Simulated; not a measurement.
**RbNa3: single points about a listed cell**

How do energy, forces, pressure and gap of RbNa3 change under moves of single atoms, further strains and shifts, swapped elements, distortions that keep the symmetry, other functionals? Each case is one self-consistent run.

Program: an electronic-structure code. Level of theory: DFT PBEsol, scalar-relativistic, plane waves, PAW. These are calculated values, not measurements.

**1. The structure to begin with**

It takes space group I4/mmm (No. 139, tetragonal). Conventional cell: a = 6.044 Å, b = 6.044 Å, c = 10.818 Å, α = 90.00°, β = 90.00°, γ = 90.00°. Around Rb (site symmetry 4/mmm) lie 12 Na at 4.06 to 4.27 Å. Around Na (site symmetry -4m2) lie 4 Rb at 4.06 Å and 8 Na at 4.06 to 4.27 Å. Na (site symmetry 4/mmm) has 8 Na at 4.06 Å and 4 Rb at 4.27 Å as nearest neighbours.

Coordinates:

```cif
data_structure
_symmetry_space_group_name_H-M 'I4/mmm'
_symmetry_Int_Tables_number 139
_cell_length_a 6.0442
_cell_length_b 6.0442
_cell_length_c 10.8181
_cell_angle_alpha 90.000
_cell_angle_beta 90.000
_cell_angle_gamma 90.000
_cell_volume 395.21
loop_
_atom_site_label
_atom_site_type_symbol
_atom_site_symmetry_multiplicity
_atom_site_Wyckoff_symbol
_atom_site_fract_x
_atom_site_fract_y
_atom_site_fract_z
_atom_site_occupancy
Rb1 Rb 2 a 0.00000 0.00000 0.00000 1
Na1 Na 4 d 0.00000 0.50000 0.25000 1
Na2 Na 2 b 0.50000 0.50000 0.00000 1
```

The structure comes from the Materials Project (structure only).

**2. Substitution of an element, cell strained: Na → Li, first probe**

What differs from the listed cell: Li takes all sites of Na, and lengths are scaled by 0.905 as a first guess of the size; strain xx, yy, zz, yz, xz, xy = +2.9, +2.9, +2.9, +0.0, +0.0, +0.0 %.

Input file input.yaml:

```yaml
crystal:
  lattice:
    - [-2.8146838877, 2.8146838877, 5.0378526341]
    - [2.8146838877, -2.8146838877, 5.0378526341]
    - [2.8146838877, 2.8146838877, -5.0378526341]
  atoms:
    - { symbol: Rb, position: [0.0, 0.0, 0.0] }
    - { symbol: Li, position: [0.75, 0.25, 0.5] }
    - { symbol: Li, position: [0.25, 0.75, 0.5] }
    - { symbol: Li, position: [0.5, 0.5, 0.0] }
basis:
  ecutwfc: 420
kpoints:
  mp_grid: { grid: [4, 4, 4] }
hamiltonian:
  xc: pbesol
scf:
  occupations: { method: gaussian, width: 0.1 }
output:
  forces: true
  stress: true
  eigenvalues: true
```

Command:

```
$ dft run input.yaml --threads 1 --pin off --max-ram 1331MiB --backend cpu --events-out ev --progress --plain --runs-dir out
```

What it wrote (excerpt; [...] marks lines left out):

```text
[...]
SCF converged after 6 iterations
Free energy (F): -3825.049456 eV
[...]
E sigma→0 (E₀):  -3825.042932 eV
Entropy (-TS):   -0.013047 eV (-3.262 meV/atom)
Fermi energy:    1.236944 eV
[...]
--- Forces (eV/Å), atoms counted from 1 ---
  atom   1  Rb     0.00000000     0.00000000     0.00000000
  atom   2  Li     0.00000000     0.00000000     0.00000000
  atom   3  Li     0.00000000     0.00000000     0.00000000
  atom   4  Li     0.00000000     0.00000000     0.00000000
[...]
--- Stress (GPa, compression-positive) ---
       -0.755686      -0.000000       0.000000
       -0.000000      -0.755686      -0.000000
        0.000000       0.000000      -0.790914
  P = ⅓ Tr σ = -0.7674 GPa (-7.674 kbar)
--- Band table (eV; the first three rows and the last of 13) ---
  k-point 0: bands = ["-45.9617", "-45.9614", "-45.7348", "-26.7432", "-10.8758", "-10.8738", "-10.8738", "-1.4812", "2.7026", "2.7026", "2.7710", "3.0018", "3.6771"]
[...]
```

Run time: 1.5 s. Hardware: 1 thread of an x86-64 CPU, shared host; peak memory 0.45 GiB.

**3. Substitution of an element, cell strained: Na → Li**

input.yaml: that of step 2 with these lines changed.

```diff
@@ -13,3 +13,3 @@
 kpoints:
-  mp_grid: { grid: [4, 4, 4] }
+  mp_grid: { grid: [10, 10, 10] }
 hamiltonian:
@@ -22 +22,2 @@
   eigenvalues: true
+  populations: true
```

Command:

```
$ dft run input.yaml --threads 1 --pin off --max-ram 1331MiB --backend cpu --events-out ev --progress --plain --runs-dir out
```

What it wrote (excerpt; [...] marks lines left out):

```text
Warning: RAYON_NUM_THREADS=1 ignored (pool sized by the plan → 1); use --threads N
[...]
Pseudopotentials: kind: paw
Pseudopotential: Rb, paw, valence charge 9, recommended cutoff 420 eV (normal), Rb.paw
Pseudopotential: Li, paw, valence charge 3, recommended cutoff 420 eV (normal), Li.paw
Functional definition: PBEsol
[...]
Crystal: 4 atoms, lattice volume = 159.648 Å³
Basis set: ecut = 420 eV, 3137 PW (Γ), exchange–correlation on 90×90×90 points (8 copies of the dense FFT grid, shifted against one another)
Bands: 13, of which v1, the nominal top of the filled ones, is band 9 counted from 1 (8 counted from 0)
Symmetry: 16 space group operations
Space group: I4/mmm (ITA 139), of the structure as read, at distance tolerance 5.4e-5 Å
k-points: 102 of 1000
[...]
SCF iter   1: F=—  HF=-3825.061279 eV  |F-HF|=—  |Δ(HF+E_count)|=         —  Δρ=1.64e-3  dr2=7.04e-3  ethr=1.77e-3  ⟨swp⟩=5.9  Hψ=8480  notcnv=0
[...]
Free energy (F): -3825.056756 eV
[...]
E sigma→0 (E₀):  -3825.049817 eV
Entropy (-TS):   -0.013879 eV (-3.470 meV/atom)
Fermi energy:    1.272210 eV
[...]
--- Forces (eV/Å), atoms counted from 1 ---
  atom   1  Rb     0.00000000     0.00000000    -0.00000000
  atom   2  Li     0.00000000     0.00000000     0.00000000
  atom   3  Li     0.00000000     0.00000000     0.00000000
  atom   4  Li    -0.00000000     0.00000000     0.00000000
[...]
--- Stress (GPa, compression-positive) ---
       -0.834217      -0.000000       0.000000
       -0.000000      -0.834217       0.000000
       -0.000000       0.000000      -0.721168
  P = ⅓ Tr σ = -0.7965 GPa (-7.965 kbar)
--- Band table (eV; the first three rows and the last of 102) ---
  k-point 0: bands = ["-45.9469", "-45.9465", "-45.7045", "-26.7728", "-10.9035", "-10.9035", "-10.9007", "-1.4783", "2.7074", "2.7074", "2.7624", "3.0081", "3.6768"]
[...]
--- Löwdin populations: 4 sites ---
  site symbol       q [e]
     0     Rb      8.8623
     1     Li      2.9151
     2     Li      2.9151
     3     Li      3.0372
  spilling = 0.015014 (of n_electrons = 18.000000)
```

Wall time 9.4 s (1 thread of an x86-64 CPU, shared host); peak memory 0.57 GiB.

By site:

| atom | Löwdin electrons |
| --- | --- |
| Rb1 | 8.86 |
| Li2 | 2.92 |
| Li3 | 2.92 |
| Li4 | 3.04 |

The Löwdin counts miss 0.27 of the 18 electrons, which the atomic orbitals do not span, so they are no charges.

**4. A change within the space group**

What differs from the listed cell: strain xx, yy, zz, yz, xz, xy = -2.4, -2.4, +6.6, +0.0, +0.0, +0.0 %.

Input file input.yaml:

```yaml
crystal:
  lattice:
    - [-2.9494968314, 2.9494968314, 5.7659637112]
    - [2.9494968314, -2.9494968314, 5.7659637112]
    - [2.9494968314, 2.9494968314, -5.7659637112]
  atoms:
    - { symbol: Rb, position: [0.0, 0.0, 0.0] }
    - { symbol: Na, position: [0.75, 0.25, 0.5] }
    - { symbol: Na, position: [0.25, 0.75, 0.5] }
    - { symbol: Na, position: [0.5, 0.5, 0.0] }
basis:
  ecutwfc: 420
kpoints:
  mp_grid: { grid: [10, 10, 10] }
hamiltonian:
  xc: pbesol
scf:
  occupations: { method: gaussian, width: 0.1 }
output:
  forces: true
  stress: true
  eigenvalues: true
```

Command:

```
$ dft run input.yaml --threads 1 --pin off --max-ram 1331MiB --backend cpu --events-out ev --progress --plain --runs-dir out
```

What it wrote (excerpt; [...] marks lines left out):

```text
Warning: RAYON_NUM_THREADS=1 ignored (pool sized by the plan → 1); use --threads N
[...]
[... 2 set-up lines as earlier in the session ...]
Pseudopotential: Na, paw, valence charge 9, recommended cutoff 420 eV (normal), Na.paw
[... 1 set-up line as earlier in the session ...]
[...]
Crystal: 4 atoms, lattice volume = 200.645 Å³
Basis set: ecut = 420 eV, 3891 PW (Γ), exchange–correlation on 96×96×96 points (8 copies of the dense FFT grid, shifted against one another)
Bands: 22, of which v1, the nominal top of the filled ones, is band 18 counted from 1 (17 counted from 0)
[... 1 set-up line as earlier in the session ...]
Space group: I4/mmm (ITA 139), of the structure as read, at distance tolerance 5.9e-5 Å
k-points: 102 of 1000
[...]
SCF iter   1: F=—  HF=-7644.420652 eV  |F-HF|=—  |Δ(HF+E_count)|=         —  Δρ=1.29e-3  dr2=6.76e-3  ethr=1.77e-3  ⟨swp⟩=6.0  Hψ=10259  notcnv=0
[...]
SCF iter   8: F=-7644.416251 eV  HF=-7644.416251 eV  |F-HF|=3.35e-8  |Δ(HF+E_count)|=   1.15e-7  Δρ=5.67e-6  dr2=4.68e-8  ethr=2.78e-10  ⟨swp⟩=6.1  Hψ=8738  notcnv=0
[...]
SCF converged after 8 iterations
Free energy (F): -7644.416251 eV
[...]
E sigma→0 (E₀):  -7644.410258 eV
Entropy (-TS):   -0.011987 eV (-2.997 meV/atom)
Fermi energy:    1.732854 eV
[...]
--- Forces (eV/Å), atoms counted from 1 ---
  atom   1  Rb     0.00000000    -0.00000000     0.00000000
  atom   2  Na    -0.00000000    -0.00000000     0.00000000
  atom   3  Na     0.00000000    -0.00000000    -0.00000000
  atom   4  Na     0.00000000    -0.00000000     0.00000000
[...]
--- Stress (GPa, compression-positive) ---
       -0.293280      -0.000000      -0.000000
       -0.000000      -0.293280      -0.000000
       -0.000000      -0.000000      -0.351616
  P = ⅓ Tr σ = -0.3127 GPa (-3.127 kbar)
--- Band table (eV; the first three rows and the last of 102) ---
[... band rows left out ...]
[...]
```

It took 17 s on 1 thread of an x86-64 CPU, shared host; peak memory 0.7 GiB.

**5. A single atom displaced**

Against the listed cell: atom 2 (Na) moved by 0.05 Å.

Input file input.yaml:

```yaml
crystal:
  lattice:
    - [-3.02208737, 3.02208737, 5.40907307]
    - [3.02208737, -3.02208737, 5.40907307]
    - [3.02208737, 3.02208737, -5.40907307]
  atoms:
    - { symbol: Rb, position: [0.0, 0.0, 0.0] }
    - { symbol: Na, position: [0.7471991297, 0.2417906163, 0.4948595133] }
    - { symbol: Na, position: [0.25, 0.75, 0.5] }
    - { symbol: Na, position: [0.5, 0.5, 0.0] }
basis:
  ecutwfc: 420
kpoints:
  mp_grid: { grid: [8, 8, 8] }
hamiltonian:
  xc: pbesol
scf:
  occupations: { method: gaussian, width: 0.1 }
output:
  forces: true
  stress: true
  eigenvalues: true
  populations: true
```

Command:

```
$ dft run input.yaml --threads 1 --pin off --max-ram 1331MiB --backend cpu --events-out ev --progress --plain --runs-dir out
```

What it wrote (excerpt; [...] marks lines left out):

```text
Warning: RAYON_NUM_THREADS=1 ignored (pool sized by the plan → 1); use --threads N
[...]
[... 4 set-up lines as earlier in the session ...]
[...]
Crystal: 4 atoms, lattice volume = 197.605 Å³
Basis set: ecut = 420 eV, 3891 PW (Γ), exchange–correlation on 96×96×96 points (8 copies of the dense FFT grid, shifted against one another)
Bands: 22, of which v1, the nominal top of the filled ones, is band 18 counted from 1 (17 counted from 0)
Symmetry: 1 space group operations
Space group: P1 (ITA 1), of the structure as read, at distance tolerance 5.8e-5 Å
k-points: 260 of 512 (time reversal used)
[...]
SCF converged after 8 iterations
Free energy (F): -7644.422384 eV
[...]
E sigma→0 (E₀):  -7644.416084 eV
Entropy (-TS):   -0.012599 eV (-3.150 meV/atom)
Fermi energy:    1.794422 eV
[...]
--- Forces (eV/Å), atoms counted from 1 ---
  atom   1  Rb    -0.00717080     0.00020753    -0.01346203
  atom   2  Na     0.01170031    -0.00031050     0.01661164
  atom   3  Na    -0.00115805     0.00002875     0.00132977
  atom   4  Na    -0.00337099     0.00007422    -0.00447990
[...]
--- Stress (GPa, compression-positive) ---
       -0.228117       0.000000      -0.015556
        0.000000      -0.197996      -0.000439
       -0.015556      -0.000439      -0.294317
  P = ⅓ Tr σ = -0.2401 GPa (-2.401 kbar)
--- Band table (eV; the first three rows and the last of 260) ---
[... band rows left out ...]
[...]
--- Löwdin populations: 4 sites ---
  site symbol       q [e]
     0     Rb      8.7789
     1     Na      9.0166
     2     Na      9.0167
     3     Na      9.0457
  spilling = 0.003949 (of n_electrons = 36.000000)
```

Run time: 71 s. Hardware: 1 thread of an x86-64 CPU, shared host; peak memory 1.1 GiB.

Site by site:

| atom | Löwdin electrons |
| --- | --- |
| Rb1 | 8.78 |
| Na2 | 9.02 |
| Na3 | 9.02 |
| Na4 | 9.05 |

**6. Functional and cell changed: LDA**

Against the listed cell: strain xx, yy, zz, yz, xz, xy = -0.6, -0.6, -0.6, +0.0, +0.0, +0.0 %.

Input file input.yaml:

```yaml
crystal:
  lattice:
    - [-3.0051939016, 3.0051939016, 5.3788363515]
    - [3.0051939016, -3.0051939016, 5.3788363515]
    - [3.0051939016, 3.0051939016, -5.3788363515]
  atoms:
    - { symbol: Rb, position: [0.0, 0.0, 0.0] }
    - { symbol: Na, position: [0.75, 0.25, 0.5] }
    - { symbol: Na, position: [0.25, 0.75, 0.5] }
    - { symbol: Na, position: [0.5, 0.5, 0.0] }
basis:
  ecutwfc: 420
kpoints:
  mp_grid: { grid: [10, 10, 10] }
hamiltonian:
  xc: lda
scf:
  occupations: { method: gaussian, width: 0.1 }
output:
  forces: true
  stress: true
  eigenvalues: true
```

Command:

```
$ dft run input.yaml --threads 1 --pin off --max-ram 1331MiB --backend cpu --events-out ev --progress --plain --runs-dir out
```

What it wrote (excerpt; [...] marks lines left out):

```text
Warning: RAYON_NUM_THREADS=1 ignored (pool sized by the plan → 1); use --threads N
[...]
[... 3 set-up lines as earlier in the session ...]
Functional definition: SPW92
[...]
Crystal: 4 atoms, lattice volume = 194.309 Å³
Basis set: ecut = 420 eV, 3793 PW (Γ)
Bands: 22, of which v1, the nominal top of the filled ones, is band 18 counted from 1 (17 counted from 0)
[... 1 set-up line as earlier in the session ...]
Space group: I4/mmm (ITA 139), of the structure as read, at distance tolerance 5.8e-5 Å
k-points: 102 of 1000
[...]
SCF iter   1: F=—  HF=-7570.380157 eV  |F-HF|=—  |Δ(HF+E_count)|=         —  Δρ=4.27e-3  dr2=1.86e-2  ethr=1.77e-3  ⟨swp⟩=6.1  Hψ=11346  notcnv=0
[...]
SCF iter   8: F=-7570.368412 eV  HF=-7570.368412 eV  |F-HF|=1.21e-8  |Δ(HF+E_count)|=   1.37e-8  Δρ=3.13e-6  dr2=1.60e-8  ethr=2.78e-10  ⟨swp⟩=5.7  Hψ=8612  notcnv=0
[...]
SCF converged after 8 iterations
Free energy (F): -7570.368412 eV
[...]
E sigma→0 (E₀):  -7570.362114 eV
Entropy (-TS):   -0.012595 eV (-3.149 meV/atom)
Fermi energy:    1.716887 eV
[...]
--- Forces (eV/Å), atoms counted from 1 ---
  atom   1  Rb     0.00000000     0.00000000    -0.00000000
  atom   2  Na     0.00000000    -0.00000000     0.00000000
  atom   3  Na     0.00000000     0.00000000     0.00000000
  atom   4  Na     0.00000000     0.00000000    -0.00000000
[...]
--- Stress (GPa, compression-positive) ---
       -0.636999       0.000000      -0.000000
        0.000000      -0.636999       0.000000
        0.000000       0.000000      -0.651548
  P = ⅓ Tr σ = -0.6418 GPa (-6.418 kbar)
--- Band table (eV; the first three rows and the last of 102) ---
  k-point 0: bands = ["-50.9572", "-50.9570", "-50.8648", "-26.7338", "-23.4691", "-23.4683", "-23.4612", "-23.4612", "-23.4573", "-23.4573", "-23.3748", "-23.3748", "-23.3582", "-10.8439", "-10.8381", "-10.8381", "-1.0594", "3.3376", "3.4577", "3.4577", "3.6092", "3.8813"]
[...]
```

Run time: 13 s. Hardware: 1 thread of an x86-64 CPU, shared host; peak memory 0.65 GiB.

**7. A change within the space group**

What differs from the listed cell: strain xx, yy, zz, yz, xz, xy = -3.3, -3.3, -1.8, +0.0, +0.0, +0.0 %.

input.yaml: that of step 6 with these lines changed.

```diff
@@ -2,5 +2,5 @@
   lattice:
-    - [-3.0051939016, 3.0051939016, 5.3788363515]
-    - [3.0051939016, -3.0051939016, 5.3788363515]
-    - [3.0051939016, 3.0051939016, -5.3788363515]
+    - [-2.921361198, 2.921361198, 5.3099247606]
+    - [2.921361198, -2.921361198, 5.3099247606]
+    - [2.921361198, 2.921361198, -5.3099247606]
   atoms:
@@ -15,3 +15,3 @@
 hamiltonian:
-  xc: lda
+  xc: pbesol
 scf:
```

Command:

```
$ dft run input.yaml --threads 1 --pin off --max-ram 1331MiB --backend cpu --events-out ev --progress --plain --runs-dir out
```

What it wrote (excerpt; [...] marks lines left out):

```text
Warning: RAYON_NUM_THREADS=1 ignored (pool sized by the plan → 1); use --threads N
[...]
[... 4 set-up lines as earlier in the session ...]
[...]
Crystal: 4 atoms, lattice volume = 181.267 Å³
Basis set: ecut = 420 eV, 3529 PW (Γ), exchange–correlation on 90×90×90 points (8 copies of the dense FFT grid, shifted against one another)
Bands: 22, of which v1, the nominal top of the filled ones, is band 18 counted from 1 (17 counted from 0)
[... 1 set-up line as earlier in the session ...]
Space group: I4/mmm (ITA 139), of the structure as read, at distance tolerance 5.7e-5 Å
k-points: 102 of 1000
[...]
SCF iter   1: F=—  HF=-7644.430205 eV  |F-HF|=—  |Δ(HF+E_count)|=         —  Δρ=1.46e-3  dr2=7.47e-3  ethr=1.77e-3  ⟨swp⟩=6.1  Hψ=10318  notcnv=0
[...]
SCF iter   8: F=-7644.425424 eV  HF=-7644.425424 eV  |F-HF|=9.75e-10  |Δ(HF+E_count)|=   4.97e-8  Δρ=1.75e-6  dr2=6.38e-9  ethr=2.78e-10  ⟨swp⟩=6.6  Hψ=8828  notcnv=0
[...]
SCF converged after 8 iterations
Free energy (F): -7644.425424 eV
[...]
E sigma→0 (E₀):  -7644.419554 eV
Entropy (-TS):   -0.011740 eV (-2.935 meV/atom)
Fermi energy:    2.184054 eV
[...]
--- Forces (eV/Å), atoms counted from 1 ---
  atom   1  Rb     0.00000000     0.00000000     0.00000000
  atom   2  Na    -0.00000000     0.00000000     0.00000000
  atom   3  Na     0.00000000     0.00000000     0.00000000
  atom   4  Na     0.00000000     0.00000000    -0.00000000
[...]
--- Stress (GPa, compression-positive) ---
        0.257841       0.000000       0.000000
        0.000000       0.257841      -0.000000
        0.000000      -0.000000       0.226825
  P = ⅓ Tr σ = 0.2475 GPa (2.475 kbar)
--- Band table (eV; the first three rows and the last of 102) ---
[... band rows left out ...]
[...]
```

It took 12 s on 1 thread of an x86-64 CPU, shared host; peak memory 0.66 GiB.

**8. A change within the space group**

The change: strain xx, yy, zz, yz, xz, xy = +4.5, +4.5, +1.5, +0.0, +0.0, +0.0 %.

input.yaml: that of step 7 with these lines changed.

```diff
@@ -2,5 +2,5 @@
   lattice:
-    - [-2.921361198, 2.921361198, 5.3099247606]
-    - [2.921361198, -2.921361198, 5.3099247606]
-    - [2.921361198, 2.921361198, -5.3099247606]
+    - [-3.1566004788, 3.1566004788, 5.4875587202]
+    - [3.1566004788, -3.1566004788, 5.4875587202]
+    - [3.1566004788, 3.1566004788, -5.4875587202]
   atoms:
```

Command:

```
$ dft run input.yaml --threads 1 --pin off --max-ram 1331MiB --backend cpu --events-out ev --progress --plain --runs-dir out
```

What it wrote (excerpt; [...] marks lines left out):

```text
Warning: RAYON_NUM_THREADS=1 ignored (pool sized by the plan → 1); use --threads N
[...]
[... 4 set-up lines as earlier in the session ...]
[...]
Crystal: 4 atoms, lattice volume = 218.715 Å³
Basis set: ecut = 420 eV, 4235 PW (Γ), exchange–correlation on 96×96×96 points (8 copies of the dense FFT grid, shifted against one another)
Bands: 22, of which v1, the nominal top of the filled ones, is band 18 counted from 1 (17 counted from 0)
[... 1 set-up line as earlier in the session ...]
Space group: I4/mmm (ITA 139), of the structure as read, at distance tolerance 6.0e-5 Å
k-points: 102 of 1000
[...]
SCF iter   1: F=—  HF=-7644.367565 eV  |F-HF|=—  |Δ(HF+E_count)|=         —  Δρ=1.23e-3  dr2=4.77e-3  ethr=1.77e-3  ⟨swp⟩=6.1  Hψ=10167  notcnv=0
[...]
SCF iter   7: F=-7644.363860 eV  HF=-7644.363860 eV  |F-HF|=3.16e-8  |Δ(HF+E_count)|=   9.32e-9  Δρ=4.59e-6  dr2=6.18e-8  ethr=2.78e-10  ⟨swp⟩=7.0  Hψ=10100  notcnv=0
[...]
SCF converged after 7 iterations
Free energy (F): -7644.363860 eV
[...]
E sigma→0 (E₀):  -7644.356923 eV
Entropy (-TS):   -0.013873 eV (-3.468 meV/atom)
Fermi energy:    1.387788 eV
[...]
--- Forces (eV/Å), atoms counted from 1 ---
  atom   1  Rb    -0.00000000     0.00000000     0.00000000
  atom   2  Na    -0.00000000     0.00000000     0.00000000
  atom   3  Na     0.00000000    -0.00000000    -0.00000000
  atom   4  Na     0.00000000     0.00000000     0.00000000
[...]
--- Stress (GPa, compression-positive) ---
       -0.636719      -0.000000      -0.000000
       -0.000000      -0.636719       0.000000
       -0.000000      -0.000000      -0.668551
  P = ⅓ Tr σ = -0.6473 GPa (-6.473 kbar)
--- Band table (eV; the first three rows and the last of 102) ---
[... band rows left out ...]
[...]
```

Run time: 17 s. Hardware: 1 thread of an x86-64 CPU, shared host; peak memory 0.72 GiB.

**9. All points side by side**

```
step                                                case  energy (meV/atom)  pressure (GPa)  largest force (eV/Å)  gap on the mesh (eV)
   3  substitution of an element, cell strained: Na → Li                n/a            -0.8                  0.00                  0.00
   4                     a change within the space group               +0.0            -0.3                  0.00                  0.00
   5                             a single atom displaced              -1.5*            -0.2                  0.02                  0.00
   6                    functional and cell changed: LDA                n/a            -0.6                  0.00                  0.00
   7                     a change within the space group               -2.3             0.2                  0.00                  0.00
   8                     a change within the space group              +13.3            -0.6                  0.00                  0.00
```

Energies are counted from step 4, with the smearing taken to zero; a star marks another k mesh, which can shift energies by itself, so starred rows don't rank against the others. Other atoms or functionals have another zero of energy (n/a). A gap of 0.00 means none on the mesh at this level.

The distorted cells of the listed formula and level show no gap on the mesh.
